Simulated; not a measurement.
# In3Sb: altered inputs and their outcomes, part 2 of 2

This session on In3Sb sets out to alter the input in ways that users do by mistake, and trace each outcome to its cause.

DFT PBEsol, scalar-relativistic, plane waves, PAW. The steps go on from the part before.

The input of step 2, to which the differences refer:

```yaml
crystal:
  lattice:
    - [4.836962, 0.0, 0.0]
    - [0.0, 4.836962, 0.0]
    - [0.0, 0.0, 4.836962]
  atoms:
    - { symbol: In, position: [0.5, 0.5, 0.0] }
    - { symbol: In, position: [0.5, 0.0, 0.5] }
    - { symbol: In, position: [0.0, 0.5, 0.5] }
    - { symbol: Sb, position: [0.0, 0.0, 0.0] }
basis:
  ecutwfc: 420
kpoints:
  mp_grid: { grid: [10, 10, 10] }
hamiltonian:
  xc: pbesol
scf:
  occupations: { method: gaussian, width: 0.1 }
output:
  forces: true
  stress: true
  eigenvalues: true
  populations: true
  write_density: true
  write_potential: true
  elf: true
  volumetric_format: npy
```

## (6) Trial 3, mended

input.yaml reads:

```yaml
crystal:
  lattice:
    - [4.836962, 0.0, 0.0]
    - [0.0, 4.836962, 0.0]
    - [0.0, 0.0, 4.836962]
  atoms:
    - { symbol: In, position: [0.4694231943, 0.5165269644, 0.0089933917] }
    - { symbol: In, position: [0.507011649, -0.0226576463, 0.4560337933] }
    - { symbol: In, position: [-0.0284791342, 0.5152556795, 0.509979342] }
    - { symbol: Sb, position: [0.0243589642, -0.0034876697, 0.0041624524] }
basis:
  ecutwfc: 420
kpoints:
  mp_grid: { grid: [4, 4, 4] }
hamiltonian:
  xc: pbesol
scf:
  occupations: { method: gaussian, width: 0.1 }
output:
  forces: true
  stress: true
  eigenvalues: true
relax:
  adjacent_minimum: "off"
  f_tol: 0.005
  max_steps: 100
  cell: { stress_tol: 0.05 }
```

Started as:

```console
dft run input.yaml --threads 1 --pin off --max-ram 2560MiB --backend cpu --events-out ev --progress --plain --runs-dir out
```

Output:

```text
Warning: RAYON_NUM_THREADS=1 ignored (pool sized by the plan → 1); use --threads N
Engine: dft, x86_64-unknown-linux-gnu
Pseudopotentials: kind: paw
Pseudopotential: In, paw, valence charge 13, recommended cutoff 420 eV (normal), In.paw
Pseudopotential: Sb, paw, valence charge 15, recommended cutoff 420 eV (normal), Sb.paw
Functional definition: PBEsol
  exchange = pbesol_x
  correlation = pbesol_c
Crystal: 4 atoms, lattice volume = 113.167 Å³
Basis set: ecut = 420 eV, 2205 PW (Γ), exchange–correlation on 72×72×72 points (8 copies of the dense FFT grid, shifted against one another)
Bands: 33, of which v1, the nominal top of the filled ones, is band 27 counted from 1 (26 counted from 0)
Symmetry: 1 space group operations
Space group: P1 (ITA 1), of the structure as read, at distance tolerance 4.8e-5 Å
k-points: 36 of 64 (time reversal used)
Non-local potential: In, projectors of the file, l = 0: 2, l = 1: 2, l = 2: 2, l = 3: 2
Non-local potential: Sb, projectors of the file, l = 0: 2, l = 1: 2, l = 2: 2, l = 3: 2
PAW form: soft (Blöchl's): semilocal exchange-correlation on the pseudo side does not see the compensation charge
PAW frozen core: In, regenerated for the run's functional, and the local potential with it (the file was generated under x = pbe(κ = 0.804, μ = 0.2195149727645171), c = pbe(β = 0.06672455060314922))
PAW frozen core: Sb, regenerated for the run's functional, and the local potential with it (the file was generated under x = pbe(κ = 0.804, μ = 0.2195149727645171), c = pbe(β = 0.06672455060314922))
PAW one-centre angular grid: In, 590 points (default); XC on 64 Gauss nodes
PAW one-centre angular grid: Sb, 590 points (default); XC on 64 Gauss nodes
Initial density: superposition of atomic densities (neutral atoms: chi_scale 0, normalization atom), corrected by the library's trained network
Initial wavefunctions: pseudopotential atomic-orbital guess
Functional: x = pbesol(κ = 0.804, μ = 0.12345679012345678), c = pbesol(β = 0.046)
SCF iter   1: F=—  HF=-22984.046981 eV  |F-HF|=—  |Δ(HF+E_count)|=         —  Δρ=2.79e-3  dr2=9.48e-3  ethr=1.77e-3  ⟨swp⟩=7.4  Hψ=5078  notcnv=0  defer=1
preconditioner: auto → Kerker (q_TF=auto, 2.412 Å⁻¹)  [metal: Δε(μ)=0.007 eV  Ē_g=13.787 eV  σ=0.100 eV  W_gap=0.04  n_scr=26 (ndim 8)  ℏωp=23.2 eV  f_vac=0.000  D(μ)=4.16/eV (n_scr^D=26)]
SCF iter   2: F=—  HF=-22984.038832 eV  |F-HF|=—  |Δ(HF+E_count)|=   8.15e-3  Δρ=1.66e-3  dr2=3.77e-3  ethr=1.76e-5  ⟨swp⟩=2.5  Hψ=2322  notcnv=0  defer=3
SCF iter   3: F=—  HF=-22984.037720 eV  |F-HF|=—  |Δ(HF+E_count)|=   1.11e-3  Δρ=6.82e-4  dr2=3.48e-4  ethr=6.98e-6  ⟨swp⟩=2.1  Hψ=2130  notcnv=0  defer=3
SCF iter   4: F=—  HF=-22984.037593 eV  |F-HF|=—  |Δ(HF+E_count)|=   1.28e-4  Δρ=2.70e-4  dr2=1.08e-4  ethr=6.44e-7  ⟨swp⟩=2.0  Hψ=2125  notcnv=0  defer=3
SCF iter   5: F=—  HF=-22984.037565 eV  |F-HF|=—  |Δ(HF+E_count)|=   2.78e-5  Δρ=1.69e-4  dr2=3.35e-5  ethr=2.00e-7  ⟨swp⟩=2.3  Hψ=1781  notcnv=0  defer=3
SCF iter   6: F=—  HF=-22984.037555 eV  |F-HF|=—  |Δ(HF+E_count)|=   9.73e-6  Δρ=3.70e-5  dr2=1.73e-6  ethr=6.20e-8  ⟨swp⟩=2.1  Hψ=2061  notcnv=0  defer=3
SCF iter   7: F=-22984.037554 eV  HF=-22984.037554 eV  |F-HF|=2.04e-8  |Δ(HF+E_count)|=   6.36e-7  Δρ=4.93e-6  dr2=3.76e-8  ethr=1.85e-10  ⟨swp⟩=7.1  Hψ=6055  notcnv=0
SCF 1 converged in 7 iterations: F = -22984.037554 eV  dr2 = 3.76e-8
relax step   1: F+E_penalty+E_count = -22984.03755447 eV  Δ(F+E_penalty+E_count) = +0.000e0 eV  max|allowed force component| = 2.978e-1 eV/Å  Δτ_max = 0.0000 Å  P = -2.213 GPa  Ω = 113.167 Å³  (7 SCF iters, dr2 threshold 1.00e-7 eV, accepted)
Crystal: 4 atoms, lattice volume = 106.076 Å³
Basis set: ecut = 420 eV, 2087 PW (Γ), exchange–correlation on 72×72×72 points (8 copies of the dense FFT grid, shifted against one another)
Initial density: handed on by an earlier stage of this run
Initial wavefunctions: those handed on with the density
iter 1 solved again at ethr=5.99e-5 eV; its pass at ethr=3.10e-3 eV (dr2=3.24e-2 eV) is discarded
SCF iter   1: F=—  HF=-22984.177027 eV  |F-HF|=—  |Δ(HF+E_count)|=         —  Δρ=3.80e-3  dr2=3.40e-2  ethr=5.99e-5  ⟨swp⟩=1.6  Hψ=6252  notcnv=0
preconditioner: auto → Kerker (q_TF=auto, 2.438 Å⁻¹)  [metal: Δε(μ)=0.020 eV  Ē_g=14.017 eV  σ=0.100 eV  W_gap=0.11  n_scr=26 (ndim 8)  ℏωp=23.9 eV  f_vac=0.000  D(μ)=3.39/eV (n_scr^D=26)]
SCF iter   2: F=—  HF=-22984.171565 eV  |F-HF|=—  |Δ(HF+E_count)|=   5.46e-3  Δρ=2.24e-3  dr2=1.27e-2  ethr=5.99e-5  ⟨swp⟩=1.0  Hψ=1188  notcnv=0
SCF iter   3: F=—  HF=-22984.168647 eV  |F-HF|=—  |Δ(HF+E_count)|=   2.92e-3  Δρ=3.59e-4  dr2=2.77e-4  ethr=2.36e-5  ⟨swp⟩=2.0  Hψ=1344  notcnv=0
SCF iter   4: F=—  HF=-22984.168637 eV  |F-HF|=—  |Δ(HF+E_count)|=   9.48e-6  Δρ=1.51e-4  dr2=4.90e-5  ethr=5.12e-7  ⟨swp⟩=2.3  Hψ=1607  notcnv=0
SCF iter   5: F=—  HF=-22984.168626 eV  |F-HF|=—  |Δ(HF+E_count)|=   1.15e-5  Δρ=3.35e-5  dr2=3.18e-6  ethr=9.08e-8  ⟨swp⟩=2.0  Hψ=1441  notcnv=0
SCF iter   6: F=-22984.168625 eV  HF=-22984.168625 eV  |F-HF|=1.19e-7  |Δ(HF+E_count)|=   6.61e-7  Δρ=1.26e-5  dr2=2.19e-7  ethr=7.41e-10  ⟨swp⟩=7.1  Hψ=5503  notcnv=0
SCF 2 converged in 6 iterations: F = -22984.168625 eV  dr2 = 2.19e-7
relax step   2: F+E_penalty+E_count = -22984.16862476 eV  Δ(F+E_penalty+E_count) = -1.311e-1 eV  max|allowed force component| = 1.848e-1 eV/Å  Δτ_max = 0.0877 Å  P = -0.893 GPa  Ω = 106.076 Å³  energy of the carried Pulay correction = +1.591e-3 eV  (6 SCF iters, dr2 threshold 4.00e-7 eV, accepted)
Crystal: 4 atoms, lattice volume = 99.049 Å³
Basis set: ecut = 420 eV, 1919 PW (Γ), exchange–correlation on 72×72×72 points (8 copies of the dense FFT grid, shifted against one another)
iter 1 solved again at ethr=4.91e-5 eV; its pass at ethr=3.10e-3 eV (dr2=2.65e-2 eV) is discarded
SCF iter   1: F=—  HF=-22984.170729 eV  |F-HF|=—  |Δ(HF+E_count)|=         —  Δρ=4.78e-3  dr2=2.69e-2  ethr=4.91e-5  ⟨swp⟩=1.4  Hψ=7085  notcnv=0
preconditioner: auto → Kerker (q_TF=auto, 2.466 Å⁻¹)  [metal: Δε(μ)=0.070 eV  Ē_g=14.237 eV  σ=0.100 eV  W_gap=0.36  n_scr=26 (ndim 8)  ℏωp=24.7 eV  f_vac=0.000  D(μ)=1.28/eV (n_scr^D=6)]
SCF iter   2: F=—  HF=-22984.165729 eV  |F-HF|=—  |Δ(HF+E_count)|=   5.00e-3  Δρ=2.63e-3  dr2=9.81e-3  ethr=4.91e-5  ⟨swp⟩=1.0  Hψ=1188  notcnv=0
SCF iter   3: F=—  HF=-22984.163518 eV  |F-HF|=—  |Δ(HF+E_count)|=   2.21e-3  Δρ=4.90e-4  dr2=5.16e-4  ethr=1.82e-5  ⟨swp⟩=2.7  Hψ=1790  notcnv=0
SCF iter   4: F=—  HF=-22984.163410 eV  |F-HF|=—  |Δ(HF+E_count)|=   1.09e-4  Δρ=1.29e-4  dr2=2.70e-5  ethr=9.56e-7  ⟨swp⟩=2.1  Hψ=1412  notcnv=0
SCF iter   5: F=—  HF=-22984.163407 eV  |F-HF|=—  |Δ(HF+E_count)|=   2.90e-6  Δρ=3.02e-5  dr2=1.46e-6  ethr=5.00e-8  ⟨swp⟩=2.4  Hψ=1764  notcnv=0
SCF iter   6: F=-22984.163406 eV  HF=-22984.163406 eV  |F-HF|=5.52e-8  |Δ(HF+E_count)|=   3.65e-7  Δρ=8.54e-6  dr2=8.68e-8  ethr=7.41e-10  ⟨swp⟩=6.9  Hψ=5273  notcnv=0
SCF 3 converged in 6 iterations: F = -22984.163406 eV  dr2 = 8.68e-8
relax step   3: F+E_penalty+E_count = -22984.16340643 eV  Δ(F+E_penalty+E_count) = +5.218e-3 eV  max|allowed force component| = 2.054e-1 eV/Å  Δτ_max = 0.1592 Å  P = +2.372 GPa  Ω = 99.049 Å³  energy of the carried Pulay correction = +3.353e-3 eV  (6 SCF iters, dr2 threshold 4.00e-7 eV, rejected (line search))
[... from here on, the SCF cycles and remarks between the steps are left out ...]
relax step   4: F+E_penalty+E_count = -22984.19978505 eV  Δ(F+E_penalty+E_count) = -3.116e-2 eV  max|allowed force component| = 1.050e-1 eV/Å  Δτ_max = 0.0796 Å  P = -0.648 GPa  Ω = 104.430 Å³  energy of the carried Pulay correction = +1.986e-3 eV  (10 SCF iters, accepted)
relax step   5: F+E_penalty+E_count = -22984.21156146 eV  Δ(F+E_penalty+E_count) = -1.178e-2 eV  max|allowed force component| = 5.546e-2 eV/Å  Δτ_max = 0.0958 Å  P = +0.059 GPa  Ω = 102.679 Å³  energy of the carried Pulay correction = +2.418e-3 eV  (5 SCF iters, dr2 threshold 4.00e-7 eV, accepted)
relax step   6: F+E_penalty+E_count = -22984.21384314 eV  Δ(F+E_penalty+E_count) = -2.282e-3 eV  max|allowed force component| = 4.416e-2 eV/Å  Δτ_max = 0.1390 Å  P = +0.024 GPa  Ω = 103.231 Å³  energy of the carried Pulay correction = +2.280e-3 eV  (6 SCF iters, dr2 threshold 1.92e-7 eV, accepted)
relax step   7: F+E_penalty+E_count = -22984.21535244 eV  Δ(F+E_penalty+E_count) = -1.509e-3 eV  max|allowed force component| = 1.656e-2 eV/Å  Δτ_max = 0.0755 Å  P = +0.014 GPa  Ω = 102.952 Å³  energy of the carried Pulay correction = +2.349e-3 eV  (6 SCF iters, dr2 threshold 1.22e-7 eV, accepted)
relax step   8: F+E_penalty+E_count = -22984.21608237 eV  Δ(F+E_penalty+E_count) = -7.299e-4 eV  max|allowed force component| = 1.796e-2 eV/Å  Δτ_max = 0.0340 Å  P = -0.035 GPa  Ω = 103.197 Å³  energy of the carried Pulay correction = +2.289e-3 eV  (6 SCF iters, dr2 threshold 3.28e-8 eV, accepted)
relax step   9: F+E_penalty+E_count = -22984.21626422 eV  Δ(F+E_penalty+E_count) = -1.818e-4 eV  max|allowed force component| = 3.077e-3 eV/Å  Δτ_max = 0.0070 Å  P = +0.015 GPa  Ω = 103.090 Å³  energy of the carried Pulay correction = +2.315e-3 eV  (5 SCF iters, dr2 threshold 2.02e-8 eV, accepted)
relax step  10: F+E_penalty+E_count = -22984.21623697 eV  Δ(F+E_penalty+E_count) = +2.725e-5 eV  max|allowed force component| = 1.132e-2 eV/Å  Δτ_max = 0.0106 Å  P = +0.021 GPa  Ω = 103.129 Å³  energy of the carried Pulay correction = +2.306e-3 eV  (8 SCF iters, rejected (line search))
relax step  11: F+E_penalty+E_count = -22984.21627860 eV  Δ(F+E_penalty+E_count) = -1.438e-5 eV  max|allowed force component| = 1.350e-3 eV/Å  Δτ_max = 0.0035 Å  P = -0.013 GPa  Ω = 103.166 Å³  energy of the carried Pulay correction = +2.296e-3 eV  (7 SCF iters, accepted)
Basis set: ecut = 420 eV, 2031 PW (Γ), exchange–correlation on 64×64×64 points (8 copies of the dense FFT grid, shifted against one another)
Initial wavefunctions: pseudopotential atomic-orbital guess (no wavefunctions were taken with the density)
iter 1 solved again at ethr=4.31e-7 eV; its pass at ethr=3.10e-3 eV (dr2=2.33e-4 eV) is discarded
SCF iter   1: F=—  HF=-22984.214089 eV  |F-HF|=—  |Δ(HF+E_count)|=         —  Δρ=1.41e-4  dr2=3.46e-6  ethr=4.31e-7  ⟨swp⟩=3.1  Hψ=8194  notcnv=0
SCF iter   2: F=—  HF=-22984.214087 eV  |F-HF|=—  |Δ(HF+E_count)|=   2.18e-6  Δρ=7.09e-5  dr2=8.46e-7  ethr=6.41e-9  ⟨swp⟩=2.0  Hψ=1768  notcnv=0
SCF iter   3: F=—  HF=-22984.214088 eV  |F-HF|=—  |Δ(HF+E_count)|=   5.65e-7  Δρ=1.36e-5  dr2=7.66e-8  ethr=1.57e-9  ⟨swp⟩=2.0  Hψ=1833  notcnv=0
SCF iter   4: F=—  HF=-22984.214088 eV  |F-HF|=—  |Δ(HF+E_count)|=  7.28e-12  Δρ=9.32e-7  dr2=7.45e-10  ethr=1.42e-10  ⟨swp⟩=2.0  Hψ=1976  notcnv=0
SCF iter   5: F=—  HF=-22984.214088 eV  |F-HF|=—  |Δ(HF+E_count)|=  1.67e-10  Δρ=3.31e-7  dr2=1.01e-10  ethr=1.38e-12  ⟨swp⟩=2.0  Hψ=2160  notcnv=0
SCF iter   6: F=-22984.214088 eV  HF=-22984.214088 eV  |F-HF|=1.82e-11  |Δ(HF+E_count)|=  2.18e-11  Δρ=1.03e-7  dr2=1.24e-11  ethr=1.00e-12  ⟨swp⟩=4.6  Hψ=4254  notcnv=0
SCF 12 converged in 6 iterations: F = -22984.214088 eV  dr2 = 1.24e-11
relax step  12: F+E_penalty+E_count = -22984.21408776 eV  Δ(F+E_penalty+E_count) = +2.191e-3 eV  max|allowed force component| = 1.498e-3 eV/Å  Δτ_max = 0.0000 Å  P = -0.019 GPa  Ω = 103.166 Å³  stress off target by 2.41e-2 GPa  SCF on the basis re-selected at this cell (its energy is not comparable with the rows above)  (6 SCF iters)
basis re-selected at this cell: Δ(F+E_penalty+E_count) = +2.191e-3 eV, ΔP = -0.006 GPa vs the last step (what re-selecting the basis moved, of the pressure what is left beyond the Pulay correction that the steps carried, after the strain that the cell walked since its last selection, with what the two solves' SCF thresholds leave and, on support functions, any second-order correction that the steps lacked; it is no measure of the basis error at this ecutwfc). The dense FFT grid was sized anew with the basis: this SCF ran on 32×32×32 points, the steps before it on 36×36×36, so part of this shift can come from that change (see relax.cell in the input reference). This SCF's stress stands 2.41e-2 GPa from its target on what of the cell is left free (relax.cell.stress_tol is 5.00e-2 GPa) and its largest allowed force component is 1.50e-3 eV/Å (relax.f_tol is 5.00e-3 eV/Å): within both
SCF converged after 6 iterations
Free energy (F): -22984.214088 eV
Harris-Foulkes:  -22984.214088 eV  (|F-HF|=1.82e-11)
Internal energy: -22984.203983 eV  (E = F + TS)
E sigma→0 (E₀):  -22984.209035 eV
Entropy (-TS):   -0.010105 eV (-2.526 meV/atom)
Fermi energy:    10.916859 eV
--- Per-component energies (eV) ---
  E_band       = -205.925991
  E_kinetic    = 933.109322
  E_local      = -4632.451556  (includes V_loc(G=0)·N_el)
  E_nonlocal   = 1466.396150
  E_hartree    = 1907.707770
  E_xc         = -780.365344
  E_vxc        = -398.816634  (∫ρ·V_xc dr)
  E_paw        = -16743.808056  (= ΣΔE_a)
  E_vpaw       = -1389.578990  (= ΣTr[D̂ρ^β])
  E_aug_tail   = 0.000073  (compensation charges beyond the density's cutoff)
  E_ewald      = -5135.831906
  E_core_change = 1.039565  (= ΣΔE_core)
  E_smearing   = -0.010105  (= −TS)
  E_closure    = 0.000000  (closes the sum)
  Σ components = -22984.214088   (vs F -22984.214088, Δ=0.00e0)
--- Forces (eV/Å), atoms counted from 1 ---
  atom   1  In    -0.00110492    -0.00023220    -0.00021994
  atom   2  In    -0.00088114     0.00007180     0.00004836
  atom   3  In     0.00048827    -0.00009112     0.00023178
  atom   4  Sb     0.00149788     0.00025152    -0.00006020
  max |Σ_I F_I| component: 8.42e-8 eV/Å
--- Stress (GPa, compression-positive) ---
       -0.023933      -0.000867       0.000886
       -0.000867      -0.015641      -0.000265
        0.000886      -0.000265      -0.016458
  P = ⅓ Tr σ = -0.0187 GPa (-0.187 kbar)
--- Band table (eV; the first three rows and the last of 36) ---
  k-point 0: bands = ["-18.2548", "-18.2526", "-18.2484", "-18.2484", "-18.2439", "-4.0173", "-4.0171", "-4.0170", "-3.9791", "-3.8659", "-3.8346", "-3.6956", "-3.6955", "-3.6952", "-3.6171", "-3.6024", "-3.5174", "-3.4831", "-3.4666", "-3.4664", "-0.3508", "5.3192", "7.3974", "7.3993", "7.7187", "8.2345", "8.7984", "12.9952", "12.9971", "13.1748", "14.7018", "14.7034", "14.7467"]
  k-point 1: bands = ["-18.2543", "-18.2526", "-18.2484", "-18.2484", "-18.2436", "-4.0078", "-3.9708", "-3.9450", "-3.9202", "-3.8504", "-3.7964", "-3.7137", "-3.7042", "-3.6940", "-3.6595", "-3.6057", "-3.5582", "-3.5565", "-3.5400", "-3.4657", "-0.0027", "3.9260", "6.7949", "7.8757", "8.1388", "8.9503", "10.9198", "11.7009", "11.8496", "12.4827", "13.0434", "14.6069", "14.7928"]
  k-point 2: bands = ["-18.2537", "-18.2527", "-18.2484", "-18.2484", "-18.2434", "-3.9971", "-3.8915", "-3.8351", "-3.8302", "-3.8123", "-3.7365", "-3.7297", "-3.7270", "-3.7219", "-3.7188", "-3.6681", "-3.6581", "-3.6160", "-3.5982", "-3.4656", "0.5729", "2.6142", "6.9155", "8.7671", "9.0682", "9.1123", "10.1814", "10.2778", "11.3083", "11.8007", "15.3647", "15.3958", "15.6664"]
  k-point 35: bands = ["-18.2532", "-18.2527", "-18.2492", "-18.2492", "-18.2410", "-3.9890", "-3.9112", "-3.9111", "-3.8825", "-3.8759", "-3.8270", "-3.8268", "-3.6835", "-3.6539", "-3.6502", "-3.6501", "-3.6493", "-3.5143", "-3.5142", "-3.4988", "2.0086", "6.0636", "6.0647", "6.1664", "6.2875", "6.4226", "6.4240", "7.2775", "16.2419", "16.2453", "16.8015", "18.6792", "18.8553"]
--- Relaxed structure (11 steps of the walk, 9 accepted, 1 SCFs on fresh bases) ---
  F+E_penalty+E_count = -22984.21408776 eV   max|allowed force component| = 1.498e-3 eV/Å   (the final SCF, on the basis selected at the relaxed cell)
  cell:  # Å, volume = 103.1658 Å³
    - [4.582999371311668, 6.156127799731372e-5, -5.7222206039300966e-5]
    - [6.156127799731372e-5, 4.74401794087003, 0.0002480038618323749]
    - [-5.7222206039300966e-5, 0.0002480038618323749, 4.74503773224766]
  atoms:
    - { symbol: In, position: [0.4911017447329231, 0.5014098959486978, -0.005201708321568972] }
    - { symbol: In, position: [0.49097557429422656, 0.0014333125694872965, 0.49480366434852835] }
    - { symbol: In, position: [-0.04003392761472724, 0.5014252746010857, 0.49476960612090454] }
    - { symbol: Sb, position: [0.030271281887577692, 0.0013688447807292954, -0.0052025827478638965] }
```

Run time: 4.9 min. Hardware: 1 thread of Intel Xeon at 2.50GHz (Skylake/Cascade Lake), shared host; peak memory 0.44 GiB.

Step by step:

| step | energy from step 1 (eV/cell) | largest force component (eV/Å) | pressure (GPa) | volume (Å³) |
| --- | --- | --- | --- | --- |
| 1 | 0.0000 | 0.2978 | -2.21 | 113.17 |
| 2 | -0.1311 | 0.1848 | -0.89 | 106.08 |
| 3 | -0.1259 | 0.2054 | 2.37 | 99.05 |
| 4 | -0.1622 | 0.1050 | -0.65 | 104.43 |
| 5 | -0.1740 | 0.0555 | 0.06 | 102.68 |
| 6 | -0.1763 | 0.0442 | 0.02 | 103.23 |
| 7 | -0.1778 | 0.0166 | 0.01 | 102.95 |
| 8 | -0.1785 | 0.0180 | -0.03 | 103.20 |
| 9 | -0.1787 | 0.0031 | 0.02 | 103.09 |
| 10 | -0.1787 | 0.0113 | 0.02 | 103.13 |
| 11 | -0.1787 | 0.0014 | -0.01 | 103.17 |
| 12 | -0.1765 | 0.0015 | -0.02 | 103.17 |

Step 1 is the start. Step 12 repeats the geometry before it on a plane-wave basis chosen anew for that cell, so its energy need not be comparable with the rows above. Steps 3, 10 were tried and not accepted.

|  | before | after | change |
| --- | --- | --- | --- |
| a (Å) | 4.837 | 4.583 | -5.3 % |
| b (Å) | 4.837 | 4.744 | -1.9 % |
| c (Å) | 4.837 | 4.745 | -1.9 % |
| volume (Å³/atom) | 28.29 | 25.79 | -8.8 % |
| shortest distance (Å) | 3.111 | 3.176 | +2.1 % |
| space group (0.01 Å) | P1 | P4mm | changed |

This run gives -5746.0523 eV/atom at zero smearing, volume 25.79 Å³/atom and no gap on the mesh.

## (7) Outcome

What follows sums up all 2 parts.

| quantity | value |
| --- | --- |
| trial 1 | starting moments without spin polarisation: refused |
| trial 2 | no empty bands beside a smearing: refused |
| trial 3 | a relaxation cut at too few steps: not converged |

**Reading.** Of the 3 altered inputs in this session: 2 refused and 1 not converged or ended by an error. Spin-orbit coupling is left out for Sb.
